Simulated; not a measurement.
**MnO: response to strain**

MnO is deformed so: equal xx and yy strain of +2 %. What stress and forces result, by LAPW, PAW and all-electron datasets made for the crystal?

Computed with an electronic-structure code (DFT PBE, scalar-relativistic, unless a step's input says otherwise).

### Step 1. The starting structure

The structure is hexagonal, space group P6_3mc (No. 186). Conventional cell: a = 3.372 Å, b = 3.372 Å, c = 5.386 Å, α = 90.00°, β = 90.00°, γ = 120.00°. Around Mn (site symmetry 3m) lie 4 O at 1.96 to 2.08 Å. O (site symmetry 3m) has 4 Mn at 1.96 to 2.08 Å as nearest neighbours.

Structure file:

```
Mn O
1.0
     3.37170    0.00000    0.00000
    -1.68585    2.91998    0.00000
     0.00000    0.00000    5.38550
Mn O
2 2
Direct
  0.33333 0.66667 0.01096
  0.66667 0.33333 0.51096
  0.33333 0.66667 0.37547
  0.66667 0.33333 0.87547
```

Atoms are numbered in the order of the input: Mn1, Mn2, O3, O4.

### Step 2. The deformed structure

Space group P6_3mc before, P6_3mc after.

### Step 3. Full-potential LAPW

Input file input.yaml:

```yaml
crystal:
  lattice:
    - [3.4391349479, 0.0, 0.0]
    - [-1.7195674739, 2.9783782319, 0.0]
    - [0.0, 0.0, 5.3855]
  atoms:
    - { symbol: Mn, position: [0.3333333333, 0.6666666667, 0.01096], spin: 4.0 }
    - { symbol: Mn, position: [0.6666666667, 0.3333333333, 0.51096], spin: 4.0 }
    - { symbol: O, position: [0.3333333333, 0.6666666667, 0.37547] }
    - { symbol: O, position: [0.6666666667, 0.3333333333, 0.87547] }
magnetization:
  spin_polarized: true
kpoints:
  mp_grid: { grid: [14, 14, 8] }
  band_path:
    path:
      - [0.0, 0.0, 0.0]
      - [0.5, 0.0, 0.0]
      - [0.3333333333, 0.3333333333, 0.0]
      - [0.0, 0.0, 0.0]
      - [0.0, 0.0, 0.5]
      - [0.5, 0.0, 0.5]
      - [0.3333333333, 0.3333333333, 0.5]
      - [0.0, 0.0, 0.5]
      - [0.5, 0.0, 0.5]
    npoints: 5
scf:
  occupations: { method: fermi_dirac, width: 0.05 }
hamiltonian:
  xc: pbe
  pseudopotentials: { kind: all_electron, lapw: { basis_error: 0.0005 } }
output:
  forces: true
  stress: true
  eigenvalues: true
```

Command:

```sh
dft run input.yaml --threads 1 --pin off --max-ram 6144MiB --backend cpu --events-out ev --progress --plain --runs-dir out
```

What it wrote, shortened:

```text
LAPW: plane waves up to 10.943 Å⁻¹, error target 5.0e-4 eV per atom; small_component_spin mean_spin; O in spheres of 0.894 Å, 8 of its electrons in bands, Dirac shells []; Mn in spheres of 1.069 Å, 21 of its electrons in bands, Dirac shells []
[...]
Pseudopotentials: kind: all_electron
Pseudopotential: Mn, LAPW, valence charge 21, Koelling and Harmon's equation, gaussian nucleus
Pseudopotential: O, LAPW, valence charge 8, Koelling and Harmon's equation, gaussian nucleus
Functional definition: PBE
[...]
Crystal: 4 atoms, lattice volume = 55.164 Å³
Basis set: ecut = 456.21858914458096 eV, 1201 PW (Γ), exchange–correlation at level 2
Bands: 40, of which v1, the nominal top of the filled ones, is band 29 counted from 1 (28 counted from 0)
Symmetry: 12 space group operations
Space group: P63mc (ITA 186), of the structure as read, at distance tolerance 3.8e-5 Å
Magnetic group: BNS 186.203 (UNI 1433), of the structure as read, at distance tolerance 3.8e-5 Å
k-points: 120 of 1568 (time reversal used)
[...]
Starting moments: Σ|m| = 8 μB on 2 of 4 sites
[...]
SCF iter   1: F=—  HF=-67156.031531 eV  |F-HF|=—  |Δ(HF+E_count)|=         —  Δρ=6.16e-2 (↑6.12e-2 ↓6.16e-2)  dr2=7.40e0  dr2_m=6.25e-1  M=10.000 μB ∫|m|=10.000 μB  β_m=0.30  ethr=1.27e-2  ⟨swp⟩=2.0  Hψ=56477  notcnv=0
[...]
spin=Collinear: Resta preconditioning applied to the charge; magnetization (m = ρ↑ − ρ↓) channel mixes plain (no charge-response kernel on spin).
[...]
spin=Collinear: Kerker preconditioning applied to the charge; magnetization (m = ρ↑ − ρ↓) channel mixes plain (no charge-response kernel on spin).
[...]
the basis was enlarged: its passes take 1.5 MiB over the memory plan, 2 of 2 planned eigensolver slots
[...]
SCF iter  13: F=-67152.854269 eV  HF=-67152.854269 eV  |F-HF|=7.86e-10  |Δ(HF+E_count)|=   9.22e-8  Δρ=1.18e-6 (↑9.72e-7 ↓1.18e-6)  dr2=3.53e-9  dr2_m=2.51e-11  M=9.998 μB ∫|m|=9.998 μB  ethr=2.01e-10  ⟨swp⟩=3.0  Hψ=27998  notcnv=0
[...]
WARN: an SCF from antiferromagnetic starting moments (-4.17, 4.17, 0.00, 0.00 Bohr magnetons, atom by atom) was not made, by what the run has read of turns of its moments that order reads lower: the deck asks for what bars it, or types moments that do (magnetization.spin_polarized, in the [...]
NSCF: frozen V_eff on 41 k-points
SCF converged after 13 iterations
Magnetization: 9.9977 μB (33.9989 up, 24.0011 down)
Absolute magnetization: 9.9981 μB (∫|ρ↑−ρ↓|)
Spin contamination: 0.0126 ħ² per cell (⟨S²⟩ above its minimum at these occupations)
Per-site moments (μB) at R_I (Å): [(4.228894475684665, 1.0692603273287085), (4.228894475684665, 1.0692603273287085), (0.21610107710558424, 0.8938082484192901), (0.21610107710558424, 0.8938082484192901)]
Free energy (F): -67152.854269 eV
[...]
E sigma→0 (E₀):  -67152.853264 eV
Entropy (-TS):   -0.002011 eV (-0.503 meV/atom)
Fermi energy:    10.260643 eV
[...]
--- Forces (eV/Å), atoms counted from 1 ---
  atom   1  Mn    -0.00000000    -0.00000000    -0.74538672
  atom   2  Mn    -0.00000000     0.00000000    -0.74538672
  atom   3  O      0.00000000     0.00000000     0.74539721
  atom   4  O      0.00000000    -0.00000000     0.74539721
[...]
--- Stress (GPa, compression-positive) ---
       -1.785998       0.000000       0.000000
        0.000000      -1.785998       0.000000
        0.000000       0.000000       7.957700
  P = ⅓ Tr σ = 1.4619 GPa (14.619 kbar)
--- Band table (eV; the first three rows and the last of 240) ---
[...]
```

Caution: the run may have ended on a state that is not the lowest.

It took 5.9 min on 1 thread of Intel Xeon Platinum 8488C (Sapphire Rapids), shared host; peak memory 1.3 GiB.

This run gives: pressure 1.46 GPa; no gap; largest force 0.745 eV/Å; spin moments Mn1 4.23, O3 0.22 μB.

### Step 4. PAW with frozen cores

Input file input.yaml:

```yaml
crystal:
  lattice:
    - [3.4391349479, 0.0, 0.0]
    - [-1.7195674739, 2.9783782319, 0.0]
    - [0.0, 0.0, 5.3855]
  atoms:
    - { symbol: Mn, position: [0.3333333333, 0.6666666667, 0.01096], spin: 4.0 }
    - { symbol: Mn, position: [0.6666666667, 0.3333333333, 0.51096], spin: 4.0 }
    - { symbol: O, position: [0.3333333333, 0.6666666667, 0.37547] }
    - { symbol: O, position: [0.6666666667, 0.3333333333, 0.87547] }
magnetization:
  spin_polarized: true
kpoints:
  mp_grid: { grid: [14, 14, 8] }
scf:
  occupations: { method: fermi_dirac, width: 0.05 }
hamiltonian:
  xc: pbe
  pseudopotentials: { kind: paw }
output:
  forces: true
  stress: true
  eigenvalues: true
  efg: { contact_densities: true }
```

Command:

```sh
dft run input.yaml --threads 1 --pin off --max-ram 6144MiB --backend cpu --events-out ev --progress --plain --runs-dir out
```

What it wrote:

```text
Engine: dft
Pseudopotentials: kind: paw
Pseudopotential: Mn, paw, valence charge 15, recommended cutoff 420 eV (normal)
Pseudopotential: O, paw, valence charge 6, recommended cutoff 420 eV (normal)
[... 1 set-up line as earlier in the session ...]
  parameter kappa = 0.804
  parameter beta = 0.06672455060314922
  exchange = pbe_x(kappa = kappa, mu = beta*pi^2/3)
  correlation = pbe_c(beta = beta)
Crystal: 4 atoms, lattice volume = 55.164 Å³
Basis set: ecut = 420 eV, 1085 PW (Γ), exchange–correlation on 48×48×72 points (8 copies of the dense FFT grid, shifted against one another)
Bands: 30, of which v1, the nominal top of the filled ones, is band 21 counted from 1 (20 counted from 0)
[... 2 set-up lines as earlier in the session ...]
Magnetic group: BNS 186.203 (UNI 1433), of the structure as read, at distance tolerance 3.8e-5 Å
k-points: 120 of 1568 (time reversal used)
Non-local potential: Mn, projectors of the file, l = 0: 3, l = 1: 2, l = 2: 3, l = 3: 1
Non-local potential: O, projectors of the file, l = 0: 2, l = 1: 2, l = 2: 1
PAW form: soft (Blöchl's): semilocal exchange-correlation on the pseudo side does not see the compensation charge
PAW one-centre angular grid: Mn, 590 points (default); XC on 64 Gauss nodes
PAW one-centre angular grid: O, 110 points (default); XC on 64 Gauss nodes
Initial density: superposition of atomic densities (chi_scale 0.1, normalization cell, long waves kept (reshape's long-wave potential 0.00 eV rms))
Starting moments: Σ|m| = 8 μB on 2 of 4 sites
Initial wavefunctions: pseudopotential atomic-orbital guess
Functional: x = pbe(κ = 0.804, μ = 0.2195149727645171), c = pbe(β = 0.06672455060314922)
SCF iter   1: F=—  HF=-8933.362306 eV  |F-HF|=—  |Δ(HF+E_count)|=         —  Δρ=1.40e-1 (↑1.40e-1 ↓5.05e-2)  dr2=9.82e0  dr2_m=2.90e0  M=9.901 μB ∫|m|=9.901 μB  β_m=0.30  ethr=3.10e-3  ⟨swp⟩=4.9  Hψ=24626  notcnv=0
Mixer restart at iter 1: flushing history
preconditioner: auto → Kerker (q_TF=auto, 2.607 Å⁻¹)  [metal: Δε(μ)=0.002 eV  Ē_g=9.458 eV  σ=0.050 eV  W_gap=0.01  n_scr=22 (ndim 8)  ℏωp=25.5 eV  f_vac=0.000  D(μ)=1.25/eV (n_scr^D=2)]
spin=Collinear: Kerker preconditioning applied to the charge; magnetization (m = ρ↑ − ρ↓) channel mixes plain (no charge-response kernel on spin).
SCF iter   2: F=—  HF=-8932.568969 eV  |F-HF|=—  |Δ(HF+E_count)|=   7.93e-1  Δρ=8.00e-2 (↑8.00e-2 ↓3.01e-2)  dr2=2.70e0  dr2_m=1.25e0  M=9.994 μB ∫|m|=9.994 μB  β_m=0.47  ethr=3.10e-3  ⟨swp⟩=2.7  Hψ=16664  notcnv=0  defer=365
SCF iter   3: F=—  HF=-8932.386136 eV  |F-HF|=—  |Δ(HF+E_count)|=   1.83e-1  Δρ=1.70e-2 (↑1.70e-2 ↓1.32e-2)  dr2=3.88e-1  dr2_m=4.92e-2  M=9.993 μB ∫|m|=9.993 μB  β_m=0.56  ethr=3.10e-3  ⟨swp⟩=3.0  Hψ=13587  notcnv=0  defer=365
SCF iter   4: F=—  HF=-8932.336078 eV  |F-HF|=—  |Δ(HF+E_count)|=   5.01e-2  Δρ=6.58e-3 (↑6.58e-3 ↓5.75e-3)  dr2=8.06e-2  dr2_m=3.27e-3  M=9.996 μB ∫|m|=9.996 μB  β_m=0.78  ethr=9.24e-4  ⟨swp⟩=2.2  Hψ=10451  notcnv=0  defer=361
SCF iter   5: F=—  HF=-8932.348258 eV  |F-HF|=—  |Δ(HF+E_count)|=         —  Δρ=4.30e-3 (↑4.30e-3 ↓2.23e-3)  dr2=1.36e-2  dr2_m=1.23e-3  M=9.995 μB ∫|m|=9.995 μB  β_m=0.78  ethr=1.92e-4  ⟨swp⟩=2.0  Hψ=11792  notcnv=0  defer=361
Mixer restart at iter 5: flushing history
SCF iter   6: F=—  HF=-8932.352413 eV  |F-HF|=—  |Δ(HF+E_count)|=   4.15e-3  Δρ=1.66e-3 (↑1.66e-3 ↓1.04e-3)  dr2=3.97e-3  dr2_m=2.04e-4  M=9.998 μB ∫|m|=9.998 μB  β_m=0.75  ethr=3.25e-5  ⟨swp⟩=2.0  Hψ=13567  notcnv=0  defer=361
SCF iter   7: F=—  HF=-8932.353479 eV  |F-HF|=—  |Δ(HF+E_count)|=   1.07e-3  Δρ=9.69e-4 (↑9.69e-4 ↓7.13e-4)  dr2=1.45e-3  dr2_m=5.22e-5  M=9.997 μB ∫|m|=9.997 μB  β_m=0.88  ethr=9.45e-6  ⟨swp⟩=2.3  Hψ=12843  notcnv=0  defer=361
SCF iter   8: F=—  HF=-8932.354584 eV  |F-HF|=—  |Δ(HF+E_count)|=   1.10e-3  Δρ=4.13e-4 (↑4.13e-4 ↓3.63e-4)  dr2=3.80e-4  dr2_m=7.55e-6  M=9.997 μB ∫|m|=9.997 μB  β_m=0.94  ethr=3.45e-6  ⟨swp⟩=2.1  Hψ=10351  notcnv=0  defer=361
SCF iter   9: F=—  HF=-8932.354981 eV  |F-HF|=—  |Δ(HF+E_count)|=   3.98e-4  Δρ=1.65e-4 (↑1.65e-4 ↓1.22e-4)  dr2=3.58e-5  dr2_m=1.41e-6  M=9.998 μB ∫|m|=9.998 μB  β_m=0.97  ethr=9.05e-7  ⟨swp⟩=2.0  Hψ=9767  notcnv=0  defer=361
SCF iter  10: F=—  HF=-8932.355153 eV  |F-HF|=—  |Δ(HF+E_count)|=   1.71e-4  Δρ=4.56e-5 (↑4.56e-5 ↓4.10e-5)  dr2=3.16e-6  dr2_m=1.01e-7  M=9.998 μB ∫|m|=9.998 μB  β_m=0.98  ethr=8.53e-8  ⟨swp⟩=2.1  Hψ=10790  notcnv=0  defer=361
SCF iter  11: F=—  HF=-8932.355154 eV  |F-HF|=—  |Δ(HF+E_count)|=   9.27e-7  Δρ=1.30e-5 (↑1.30e-5 ↓1.15e-5)  dr2=3.46e-7  dr2_m=1.10e-8  M=9.998 μB ∫|m|=9.998 μB  β_m=0.99  ethr=7.52e-9  ⟨swp⟩=2.4  Hψ=11246  notcnv=0  defer=361
SCF iter  12: F=—  HF=-8932.355154 eV  |F-HF|=—  |Δ(HF+E_count)|=   2.60e-7  Δρ=9.80e-6 (↑4.90e-6 ↓9.80e-6)  dr2=1.05e-7  dr2_m=4.31e-9  M=9.998 μB ∫|m|=9.998 μB  β_m=1.00  ethr=8.23e-10  ⟨swp⟩=2.0  Hψ=10356  notcnv=0  defer=361
SCF iter  13: F=-8932.355154 eV  HF=-8932.355154 eV  |F-HF|=2.58e-9  |Δ(HF+E_count)|=   7.83e-9  Δρ=1.86e-6 (↑1.86e-6 ↓1.81e-6)  dr2=6.23e-9  dr2_m=2.01e-10  M=9.998 μB ∫|m|=9.998 μB  ethr=2.38e-10  ⟨swp⟩=6.0  Hψ=22601  notcnv=0
SCF 1 converged in 13 iterations: F = -8932.355154 eV  dr2 = 6.23e-9
WARN: an SCF from antiferromagnetic starting moments (-4.44, 4.44, 0.00, 0.00 Bohr magnetons, atom by atom) was not made, by what the run has read of turns of its moments that order reads lower: the deck asks for what bars it, or types moments that do (magnetization.spin_polarized, in the input reference, names some of the keys), or the run goes by scf.lower_state_search: light, the default, which as a rule tries one only behind a close that has lost an order of both signs, or on which an open d or half-filled 4f shell of a PAW file has lost a moment that was set nearer to Hund's than to what is left; or, under a Hubbard U, one that names an f shell that the input leaves bare beside given moments, or a larger moment for a shell of low spin that is given one. standard, with a start from the atoms, tries one behind each close (in a relaxation, ahead of its steps or at their end). To set out from that order, type those moments (crystal.atoms[].spin; where shells were raised to Hund's moment, beside crystal.symmetry.detect: false) under scf.lower_state_search: light. The bands of the close that named these starting moments, or of the one ahead of a search that led to it (under cold or Methfessel-Paxton smearing those of the Gaussian ahead of it) read a cost of -612.79 meV for the turn to them, carried on from a small turn (-612.79 by the pairs of d shells alone)
SCF converged after 13 iterations
Magnetization: 9.9977 μB (25.9988 up, 16.0012 down)
Absolute magnetization: 9.9977 μB (∫|ρ↑−ρ↓|, with the PAW one-centre terms)
Spin contamination: 0.0127 ħ² per cell (⟨S²⟩ above its minimum at these occupations)
Per-site moments (μB) at R_I (Å): [(3.8505713351527455, 0.8097657995625), (3.850571335152748, 0.8097657995624999), (0.21606240030399326, 0.8097657995625), (0.21606240030399212, 0.8097657995624999)]
Free energy (F): -8932.355154 eV
Harris-Foulkes:  -8932.355154 eV  (|F-HF|=2.58e-9)
Internal energy: -8932.353139 eV  (E = F + TS)
E sigma→0 (E₀):  -8932.354147 eV
Entropy (-TS):   -0.002015 eV (-0.504 meV/atom)
Fermi energy:    10.102935 eV
--- Per-component energies (eV) ---
  E_band       = -633.888043
  E_kinetic    = 945.524346
  E_local      = -5311.511180  (includes V_loc(G=0)·N_el)
  E_nonlocal   = 603.589468
  E_hartree    = 2143.849782
  E_xc         = -368.109299
  E_vxc        = -470.084337  (∫ρ·V_xc dr)
  E_paw        = -2930.193199  (= ΣΔE_a)
  E_vpaw       = -689.106844  (= ΣTr[D̂ρ^β])
  E_aug_tail   = 0.004809  (compensation charges beyond the density's cutoff)
  E_ewald      = -4015.507867
  E_smearing   = -0.002015  (= −TS)
  E_closure    = 0.000000  (closes the sum)
  Σ components = -8932.355154   (vs F -8932.355154, Δ=0.00e0)
--- Forces (eV/Å), atoms counted from 1 ---
  atom   1  Mn     0.00000000    -0.00000000    -0.74530357
  atom   2  Mn    -0.00000000     0.00000000    -0.74530357
  atom   3  O      0.00000000    -0.00000000     0.74531341
  atom   4  O      0.00000000    -0.00000000     0.74531341
  max |Σ_I F_I| component: 1.97e-5 eV/Å
--- Stress (GPa, compression-positive) ---
       -1.798532       0.000000       0.000000
        0.000000      -1.798532      -0.000000
        0.000000      -0.000000       7.950795
  P = ⅓ Tr σ = 1.4512 GPa (14.512 kbar)
--- PAW observables at the nuclei: V_zz in 10²¹ V/m², potentials from the cell's mean, atoms counted from 1 ---
  atom   1  Mn V_zz =    -3.197027   η = 0.0000   by run symmetry: allowed
            electrostatic potential = -3028.687944 V   contact ρ = 87782.333951 e/Å³   contact ρ_s (e/Å³): all electrons -2.471833, valence +6.813944
  atom   2  Mn V_zz =    -3.197027   η = 0.0000   by run symmetry: allowed
            electrostatic potential = -3028.687944 V   contact ρ = 87782.333951 e/Å³   contact ρ_s (e/Å³): all electrons -2.471833, valence +6.813944
  atom   3  O  V_zz =    -0.059340   η = 0.0000   by run symmetry: allowed
            electrostatic potential = -623.089368 V   contact ρ = 2157.249685 e/Å³   contact ρ_s (e/Å³): all electrons +2.028001, valence +2.326282
  atom   4  O  V_zz =    -0.059340   η = 0.0000   by run symmetry: allowed
            electrostatic potential = -623.089368 V   contact ρ = 2157.249685 e/Å³   contact ρ_s (e/Å³): all electrons +2.028001, valence +2.326282
--- Band table (eV; the first three rows and the last of 240) ---
  k-point 0 ↑: bands = ["-71.6476", "-71.6449", "-40.4168", "-40.4168", "-40.4111", "-40.4111", "-40.4084", "-40.3751", "-9.6440", "-9.1483", "3.3079", "3.9602", "4.1219", "4.1219", "4.4682", "4.4682", "7.0108", "7.0108", "7.4744", "7.5368", "7.5368", "8.6360", "8.9972", "8.9972", "10.0420", "10.0420", "10.1655", "13.7073", "15.7895", "21.2120"]
  k-point 1 ↑: bands = ["-71.6475", "-71.6450", "-40.4166", "-40.4166", "-40.4113", "-40.4113", "-40.4072", "-40.3764", "-9.6247", "-9.1666", "3.2861", "3.8844", "4.1293", "4.1293", "4.4480", "4.4480", "7.0382", "7.0382", "7.5302", "7.5302", "7.5944", "8.7264", "9.0305", "9.0305", "10.0007", "10.0007", "10.1967", "13.4116", "16.0929", "21.1983"]
  k-point 2 ↑: bands = ["-71.6472", "-71.6452", "-40.4159", "-40.4159", "-40.4120", "-40.4120", "-40.4036", "-40.3800", "-9.5699", "-9.2189", "3.2492", "3.6996", "4.1528", "4.1528", "4.3945", "4.3945", "7.1142", "7.1142", "7.5015", "7.5015", "7.9081", "8.8864", "9.1317", "9.1317", "9.8830", "9.8830", "10.3493", "12.7807", "16.7617", "20.8292"]
  k-point 119 ↓: bands = ["-66.7959", "-66.7959", "-35.6812", "-35.6812", "-35.6687", "-35.6687", "-35.6472", "-35.6472", "-8.6805", "-8.6805", "4.3125", "4.3125", "4.8034", "4.8034", "5.7045", "5.7045", "10.8589", "10.8589", "11.7006", "11.7006", "12.0929", "12.0929", "12.3305", "12.3305", "12.6908", "12.6908", "17.0936", "17.0936", "17.7662", "17.7662"]
```

Caution: the run may have ended on a state that is not the lowest.

It took 36 s on 1 thread of Intel Xeon Platinum 8488C (Sapphire Rapids), shared host; peak memory 0.7 GiB.

In short: pressure 1.45 GPa; no gap; largest force 0.745 eV/Å; spin moments Mn1 3.85, O3 0.22 μB; Vzz Mn1 -3.20 (η = 0.00), O3 -0.06 (η = 0.00) (10²¹ V/m²).

[end of part 1 of 2]
